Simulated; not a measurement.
# ZnO: the cost of one run

Computed with an electronic-structure code (DFT PBE, scalar-relativistic, plane waves, PAW, unless a step's input says otherwise).

**1. The structure to begin with**

The structure is hexagonal, space group P6_3mc (No. 186). The conventional cell has a = 3.249 Å, b = 3.249 Å, c = 5.204 Å, α = 90.00°, β = 90.00°, γ = 120.00°. Zn (site symmetry 3m) is surrounded by 4 O at 1.97 to 1.99 Å. Around O (site symmetry 3m) lie 4 Zn at 1.97 to 1.99 Å.

As a file:

```cif
data_structure
_symmetry_space_group_name_H-M 'P6_3mc'
_symmetry_Int_Tables_number 186
_cell_length_a 3.2494
_cell_length_b 3.2494
_cell_length_c 5.2038
_cell_angle_alpha 90.000
_cell_angle_beta 90.000
_cell_angle_gamma 120.000
_cell_volume 47.58
loop_
_atom_site_label
_atom_site_type_symbol
_atom_site_symmetry_multiplicity
_atom_site_Wyckoff_symbol
_atom_site_fract_x
_atom_site_fract_y
_atom_site_fract_z
_atom_site_occupancy
Zn1 Zn 2 b 0.33333 0.66667 0.00000 1
O1 O 2 b 0.33333 0.66667 0.38210 1
```

The cell is taken as given, not relaxed at this level.

**2. The reference cell**

The reference gives a free energy of -7773.6667 eV, pressure 4.94 GPa, largest force 0.031 eV/Å and gap on the mesh 0.80 eV. It was computed beforehand with the settings of the runs below.

**3. The scan: random displacements**

All atoms are moved at random with no net shift, in some cells together with a random strain.

**4. rms move = 0.526 Å**

File input.yaml:

```yaml
crystal:
  lattice:
    - [3.2493987239, 0.0, 0.0]
    - [-1.6246993619, 2.8140618419, 0.0]
    - [0.0, 0.0, 5.2038]
  atoms:
    - { symbol: Zn, position: [0.2248661906, 0.7057088948, 0.0306925971] }
    - { symbol: Zn, position: [0.5792781176, 0.1862211705, 0.5837029287] }
    - { symbol: O, position: [0.4455382171, 0.8257170669, 0.3242994602] }
    - { symbol: O, position: [0.7503174747, 0.2823528678, 0.825505014] }
basis:
  ecutwfc: 420
kpoints:
  mp_grid: { grid: [12, 12, 6] }
hamiltonian:
  xc: pbe
scf:
  occupations: { method: gaussian, width: 0.05 }
output:
  forces: true
  stress: true
  eigenvalues: true
```

Launch:

```
dft run input.yaml --threads 2 --pin off --max-ram 5120MiB --backend cpu --events-out ev --progress --plain --runs-dir out
```

Q: Estimate wall time and peak memory on 2 threads of AMD EPYC 9R45 (Zen 5), shared host.

About 9.2 s, with a peak of 0.75 GiB.
